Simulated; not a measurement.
# C₈H₁₄O₂: one molecule under many settings, part 2 of 2

Gaussian basis; the settings change from run to run.

**6. B2PLYP/def2-SVP**

This run has a point charge of -1.00 e beside it, relativity set to scalar.

in.yaml

```yaml
crystal:
  periodic: [false, false, false]
  atoms:
    - {symbol: C, position_ang: [0.263377, -0.705591, -2.724088]}
    - {symbol: C, position_ang: [0.040580, -1.540451, -1.473191]}
    - {symbol: C, position_ang: [-0.790454, -0.846165, -0.401351]}
    - {symbol: C, position_ang: [-0.152298, 0.421698, 0.154194]}
    - {symbol: C, position_ang: [-1.051013, 1.101983, 1.185316]}
    - {symbol: C, position_ang: [-0.964957, 2.597730, 1.236352]}
    - {symbol: O, position_ang: [-1.759583, 0.461240, 1.920446]}
    - {symbol: C, position_ang: [1.187802, 0.184779, 0.852638]}
    - {symbol: C, position_ang: [1.270607, -0.969202, 1.808977]}
    - {symbol: O, position_ang: [2.115773, 0.929703, 0.657072]}
    - {symbol: H, position_ang: [-0.688473, -0.375846, -3.150752]}
    - {symbol: H, position_ang: [0.864312, 0.183538, -2.519925]}
    - {symbol: H, position_ang: [0.787870, -1.280525, -3.490062]}
    - {symbol: H, position_ang: [-0.466061, -2.471497, -1.745795]}
    - {symbol: H, position_ang: [1.011656, -1.838462, -1.061313]}
    - {symbol: H, position_ang: [-1.766629, -0.577865, -0.819870]}
    - {symbol: H, position_ang: [-1.002237, -1.528712, 0.424075]}
    - {symbol: H, position_ang: [0.059688, 1.142905, -0.637507]}
    - {symbol: H, position_ang: [-1.493972, 2.980938, 2.106894]}
    - {symbol: H, position_ang: [0.081636, 2.914289, 1.246318]}
    - {symbol: H, position_ang: [-1.409213, 3.012683, 0.326123]}
    - {symbol: H, position_ang: [1.299403, -1.909572, 1.251820]}
    - {symbol: H, position_ang: [0.385423, -1.005714, 2.448288]}
    - {symbol: H, position_ang: [2.176755, -0.881885, 2.405330]}
basis:
  gaussian: {orbitals: def2-SVP, point_charges: [{charge: -1.00, position_ang: [6.048, 0.854, 0.733]}]}
hamiltonian: {xc: {name: B2PLYP}, pseudopotentials: {relativity: scalar}}
output: {forces: true}
```

Launch:

```console
> dft run in.yaml --threads 4 --pin off --events-out ev --progress --plain --max-ram 63488MiB --backend cpu
```

Log, shortened:

```text
Functional definition: B2PLYP
  name "B2PLYP"
  cite "Grimme, J. Chem. Phys. 124, 034108 (2006) doi:10.1063/1.2148954"
  cite "Becke, Phys. Rev. A 38, 3098 (1988) doi:10.1103/PhysRevA.38.3098"
  cite "Lee, Yang & Parr, Phys. Rev. B 37, 785 (1988) doi:10.1103/PhysRevB.37.785"
[...]
2145 factors; integrals over basis functions are off by at most 1.4e-3 eV
[...]
mean field -12588.14657832 eV, -462.6058542010 hartree, gradient 6.5e-6 eV, S^2 0.000000; 0 other end points of the search recorded, 0 dependent functions left out
10 core orbitals not correlated: weight in the atoms' cores, before any rotation towards them, 1.000 or more for the frozen orbitals, at most 0.000 for the correlated occupied ones
reference -12588.14677476 eV, -462.6058614200 hartree; 29, 29 occupied and 171, 171 virtual orbitals, 2145 factors
second order -49.30313965 eV of doubles, -0.00000000 eV of singles
[...]
Atom 14 at     1.011656    -1.838462    -1.061313 Å, force     0.180897    -0.047856     0.072543 eV/Å
Atom 15 at    -1.766629    -0.577865    -0.819870 Å, force    -0.262986     0.033641    -0.118227 eV/Å
Atom 16 at    -1.002237    -1.528712     0.424075 Å, force    -0.048740    -0.146404     0.185769 eV/Å
Atom 17 at     0.059688     1.142905    -0.637507 Å, force     0.073455     0.126970    -0.164766 eV/Å
Atom 18 at    -1.493972     2.980938     2.106894 Å, force    -0.136298     0.093218     0.231957 eV/Å
Atom 19 at     0.081636     2.914289     1.246318 Å, force     0.227133     0.059194     0.018145 eV/Å
Atom 20 at    -1.409213     3.012683     0.326123 Å, force    -0.099872     0.093040    -0.192854 eV/Å
Atom 21 at     1.299403    -1.909572     1.251820 Å, force     0.055760    -0.201436    -0.095992 eV/Å
Atom 22 at     0.385423    -1.005714     2.448288 Å, force    -0.194385    -0.010283     0.160138 eV/Å
Atom 23 at     2.176755    -0.881885     2.405330 Å, force     0.259668     0.049873     0.081191 eV/Å
Dipole moment:     0.208418    -0.021669    -0.226977 e Å
```

Wall time 17 s (4 threads of AMD EPYC 7R13, shared host).

Largest force 1.017 eV/Å, dipole 1.48 D.

**7. LC-wPBE/def2-TZVPD**

Set apart from the defaults: the search for lower states set to light.

in.yaml, as its differences from that of step 6:

```diff
@@ -28,4 +28,4 @@
 basis:
-  gaussian: {orbitals: def2-SVP, point_charges: [{charge: -1.00, position_ang: [6.048, 0.854, 0.733]}]}
-hamiltonian: {xc: {name: B2PLYP}, pseudopotentials: {relativity: scalar}}
-output: {forces: true}
+  gaussian: {orbitals: def2-TZVPD}
+hamiltonian: {xc: {name: LC-wPBE}}
+scf: {lower_state_search: light}
```

Launch:

```console
> dft run in.yaml --threads 4 --pin off --events-out ev --progress --plain --max-ram 63488MiB --backend cuda --devices 0, --max-vram 37GiB
```

Log, shortened:

```text
Functional definition: LC-wPBE
  name "LC-wPBE"
  cite "Vydrov & Scuseria, J. Chem. Phys. 125, 234109 (2006) doi:10.1063/1.2409292"
  cite "Heyd & Scuseria, J. Chem. Phys. 120, 7274 (2004) doi:10.1063/1.1668634"
  cite "Ernzerhof & Perdew, J. Chem. Phys. 109, 3313 (1998) doi:10.1063/1.476928"
  cite "Perdew, Burke & Ernzerhof, Phys. Rev. Lett. 77, 3865 (1996) doi:10.1103/PhysRevLett.77.3865"
  parent pbe
[...]
2474 factors; their error is unknown
1182 factors; integrals over basis functions are off by at most 3.5e-5 eV
[...]
mean field -12615.82079497 eV, -463.6228629048 hartree, gradient 5.2e-5 eV, S^2 0.000000; 0 other end points of the search recorded, 0 dependent functions left out
reference -12615.82079499 eV, -463.6228629053 hartree; 39, 39 occupied and 463, 463 virtual orbitals, 2474 factors
Total energy: -12615.82079499 eV, -463.6228629053 hartree
```

Wall time 4.5 s (1 × H100 (card shared with other runs) with 4 threads of AMD EPYC 7R13, shared host).

**8. MP2/def2-mTZVP**

Set apart from the defaults: density fitting with def2-universal-jkfit.

in.yaml, as its differences from that of step 7:

```diff
@@ -28,4 +28,4 @@
 basis:
-  gaussian: {orbitals: def2-TZVPD}
-hamiltonian: {xc: {name: LC-wPBE}}
-scf: {lower_state_search: light}
+  gaussian: {orbitals: def2-mTZVP, fitting: {mean_field: def2-universal-jkfit}}
+hamiltonian: {xc: {name: HF}}
+correlation: {method: mp2}
```

Launch:

```console
> dft run in.yaml --threads 4 --pin off --events-out ev --progress --plain --max-ram 63488MiB --backend cpu
```

Log:

```text
Functional definition: HF
  name "HF"
  cite "Fock, Z. Phys. 61, 126 (1930) doi:10.1007/BF01340294"
  parent pbe
  exchange = exact_x
  correlation = 0
1006 factors; integrals over basis functions are off by at most 8.8e-1 eV
mean field evaluation 1: about -12534.5480 eV, gradient 6.0e1 eV
mean field evaluation 2: about -12541.0298 eV, gradient 3.6e1 eV
mean field evaluation 4: about -12543.2821 eV, gradient 3.0e0 eV
mean field evaluation 8: about -12543.3147 eV, gradient 1.5e-4 eV
mean field -12543.31472597 eV, -460.9583140152 hartree, gradient 3.0e-6 eV, S^2 0.000000; 0 other end points of the search recorded, 0 dependent functions left out
10 core orbitals not correlated: weight in the atoms' cores, before any rotation towards them, 1.000 or more for the frozen orbitals, at most 0.000 for the correlated occupied ones
reference -12543.31472597 eV, -460.9583140152 hartree; 29, 29 occupied and 203, 203 virtual orbitals, 1006 factors
second order -40.14409079 eV of doubles, -0.00000000 eV of singles
Total energy: -12583.45881675 eV, -462.4335821409 hartree
```

Wall time 2.7 s (4 threads of AMD EPYC 7R13, shared host).

**9. HSE06/cc-pVDZ**

in.yaml, as its differences from that of step 8:

```diff
@@ -28,4 +28,4 @@
 basis:
-  gaussian: {orbitals: def2-mTZVP, fitting: {mean_field: def2-universal-jkfit}}
-hamiltonian: {xc: {name: HF}}
-correlation: {method: mp2}
+  gaussian: {orbitals: cc-pVDZ}
+hamiltonian: {xc: {name: HSE06}}
+output: {forces: true}
```

Launched as before.

Log, shortened:

```text
Functional definition: HSE06
  name "HSE06"
  cite "Heyd, Scuseria & Ernzerhof, J. Chem. Phys. 118, 8207 (2003) doi:10.1063/1.1564060"
  cite "Krukau, Vydrov, Izmaylov & Scuseria, J. Chem. Phys. 125, 224106 (2006) doi:10.1063/1.2404663"
  cite "Heyd & Scuseria, J. Chem. Phys. 120, 7274 (2004) doi:10.1063/1.1668634"
  cite "Ernzerhof & Perdew, J. Chem. Phys. 109, 3313 (1998) doi:10.1063/1.476928"
  cite "Perdew, Burke & Ernzerhof, Phys. Rev. Lett. 77, 3865 (1996) doi:10.1103/PhysRevLett.77.3865"
  parent pbe
[...]
  # The whole range is PBE's own exchange, as in plane waves. The composition of these papers is wPBEh.
[...]
1906 factors; integrals over basis functions are off by at most 1.1e-3 eV
164 factors; integrals over basis functions are off by at most 2.2e-7 eV
[...]
Atom 14 at     1.011656    -1.838462    -1.061313 Å, force     0.257440    -0.092932     0.106571 eV/Å
Atom 15 at    -1.766629    -0.577865    -0.819870 Å, force    -0.260737     0.058100    -0.098400 eV/Å
Atom 16 at    -1.002237    -1.528712     0.424075 Å, force    -0.077687    -0.175160     0.220578 eV/Å
Atom 17 at     0.059688     1.142905    -0.637507 Å, force     0.081252     0.176173    -0.189181 eV/Å
Atom 18 at    -1.493972     2.980938     2.106894 Å, force    -0.149649     0.100036     0.233603 eV/Å
Atom 19 at     0.081636     2.914289     1.246318 Å, force     0.264248     0.082215    -0.001591 eV/Å
Atom 20 at    -1.409213     3.012683     0.326123 Å, force    -0.110999     0.113887    -0.226901 eV/Å
Atom 21 at     1.299403    -1.909572     1.251820 Å, force     0.012987    -0.248232    -0.127509 eV/Å
Atom 22 at     0.385423    -1.005714     2.448288 Å, force    -0.229324    -0.012153     0.166348 eV/Å
Atom 23 at     2.176755    -0.881885     2.405330 Å, force     0.253999     0.024645     0.152582 eV/Å
Dipole moment:    -0.111499    -0.083028    -0.250409 e Å
```

It took 4.9 s on 4 threads of AMD EPYC 7R13, shared host.

Largest force 0.596 eV/Å, dipole 1.38 D.

**10. MP2/6-31G***

This run has atoms shaken by 0.03 Å, the search for lower states set to off.

in.yaml

```yaml
crystal:
  periodic: [false, false, false]
  atoms:
    - {symbol: C, position_ang: [0.274144, -0.694203, -2.723385]}
    - {symbol: C, position_ang: [0.021982, -1.562039, -1.439851]}
    - {symbol: C, position_ang: [-0.791349, -0.895091, -0.348620]}
    - {symbol: C, position_ang: [-0.159908, 0.439105, 0.140051]}
    - {symbol: C, position_ang: [-1.065628, 1.037196, 1.204755]}
    - {symbol: C, position_ang: [-0.952872, 2.566446, 1.309622]}
    - {symbol: O, position_ang: [-1.750661, 0.425921, 1.914927]}
    - {symbol: C, position_ang: [1.203176, 0.191471, 0.878387]}
    - {symbol: C, position_ang: [1.193443, -0.981463, 1.849765]}
    - {symbol: O, position_ang: [2.078664, 0.937329, 0.670215]}
    - {symbol: H, position_ang: [-0.676270, -0.339125, -3.120066]}
    - {symbol: H, position_ang: [0.895183, 0.178317, -2.557912]}
    - {symbol: H, position_ang: [0.749793, -1.306551, -3.493465]}
    - {symbol: H, position_ang: [-0.481827, -2.469351, -1.703142]}
    - {symbol: H, position_ang: [0.992518, -1.848849, -1.070649]}
    - {symbol: H, position_ang: [-1.714662, -0.577745, -0.849625]}
    - {symbol: H, position_ang: [-1.010089, -1.494433, 0.459161]}
    - {symbol: H, position_ang: [0.022868, 1.177641, -0.653976]}
    - {symbol: H, position_ang: [-1.483291, 2.990309, 2.104768]}
    - {symbol: H, position_ang: [0.090454, 2.858492, 1.276509]}
    - {symbol: H, position_ang: [-1.473610, 3.015998, 0.255379]}
    - {symbol: H, position_ang: [1.316218, -1.897782, 1.277164]}
    - {symbol: H, position_ang: [0.338653, -1.024695, 2.441288]}
    - {symbol: H, position_ang: [2.189661, -0.893642, 2.401778]}
basis:
  gaussian: {orbitals: "6-31G*"}
hamiltonian: {xc: {name: HF}}
correlation: {method: mp2}
scf: {lower_state_search: off}
output: {forces: true}
```

The command is unchanged.

Log, shortened:

```text
Functional definition: HF
  name "HF"
  cite "Fock, Z. Phys. 61, 126 (1930) doi:10.1007/BF01340294"
  parent pbe
[...]
1853 factors; integrals over basis functions are off by at most 8.4e-4 eV
[...]
mean field -12538.78163214 eV, -460.7917258898 hartree, gradient 2.5e-6 eV, S^2 0.000000; 0 other end points of the search recorded, 0 dependent functions left out
10 core orbitals not correlated: weight in the atoms' cores, before any rotation towards them, 1.000 or more for the frozen orbitals, at most 0.000 for the correlated occupied ones
reference -12538.78163214 eV, -460.7917258898 hartree; 29, 29 occupied and 139, 139 virtual orbitals, 1853 factors
second order -37.62861196 eV of doubles, -0.00000000 eV of singles
[...]
Total energy: -12576.41024410 eV, -462.1745518736 hartree
Atom 0 at     0.274144    -0.694203    -2.723385 Å, force    -0.667780    -0.813941     0.663014 eV/Å
[...]
Atom 15 at    -1.714662    -0.577745    -0.849625 Å, force    -0.393767    -0.281381     0.362404 eV/Å
Atom 16 at    -1.010089    -1.494433     0.459161 Å, force    -0.579481    -1.587619     1.880472 eV/Å
Atom 17 at     0.022868     1.177641    -0.653976 Å, force    -0.027294    -0.305984     0.126348 eV/Å
Atom 18 at    -1.483291     2.990309     2.104768 Å, force    -0.808064     0.472700     1.531478 eV/Å
Atom 19 at     0.090454     2.858492     1.276509 Å, force     0.268284     0.244685     0.042415 eV/Å
Atom 20 at    -1.473610     3.015998     0.255379 Å, force     1.509892    -1.148270     2.856240 eV/Å
Atom 21 at     1.316218    -1.897782     1.277164 Å, force    -0.349816    -0.277521    -0.178554 eV/Å
Atom 22 at     0.338653    -1.024695     2.441288 Å, force    -1.511957    -0.022686     1.267390 eV/Å
Atom 23 at     2.189661    -0.893642     2.401778 Å, force    -1.569643    -0.068809    -0.121485 eV/Å
Dipole moment:    -0.059842    -0.129975    -0.219296 e Å
Checks for a lower state left out: starts, cluster_reference, orbital_swaps, neighbouring_geometries, increment
```

Wall time 7.5 s (4 threads of AMD EPYC 7R13, shared host).

Largest force 6.873 eV/Å, dipole 1.26 D.

**11. All runs side by side**

```
             level  charge  multiplicity               geometry  functions  energy (eV)     time
 wB97X/def2-mTZVPP       1             2                 shaken        270   -12610.126  3.7 min
   wB97/def2-TZVPP       0             1                relaxed        506   -12621.759    6.5 s
     B3LYP/cc-pVDZ       1             2                relaxed        210   -12611.625     13 s
  B2GP-PLYP/STO-3G       0             1                 shaken         64   -12402.950     18 s
   B2PLYP/def2-SVP       0             1  relaxed, point charge        210   -12601.459     17 s
LC-wPBE/def2-TZVPD       0             1                relaxed        502   -12615.821    4.5 s
    MP2/def2-mTZVP       0             1                relaxed        242   -12583.459    2.7 s
     HSE06/cc-pVDZ       0             1                relaxed        210   -12604.185    4.9 s
        MP2/6-31G*       0             1                 shaken        178   -12576.410    7.5 s
```

**12. What came out**

This closing draws on all 2 parts.

| quantity | value |
| --- | --- |
| runs | 9 |
| quickest | MP2/def2-mTZVP, 2.7 s |
| slowest | wB97X/def2-mTZVPP, 3.7 min |
| spread of total energies, same state and geometry | 38.3 eV |

Run time spans a factor of 82, from MP2/def2-mTZVP to wB97X/def2-mTZVPP. The jobs differ in tasks and options as well as level. The totals spread over 38 eV; they can't be compared across methods or bases. At the PBE0-D4/def2-TZVP geometry and in the same state, runs without warnings or point charges leave forces up to 0.60 eV/Å (HSE06/cc-pVDZ), against 68.9 eV/Å where the atoms were moved.
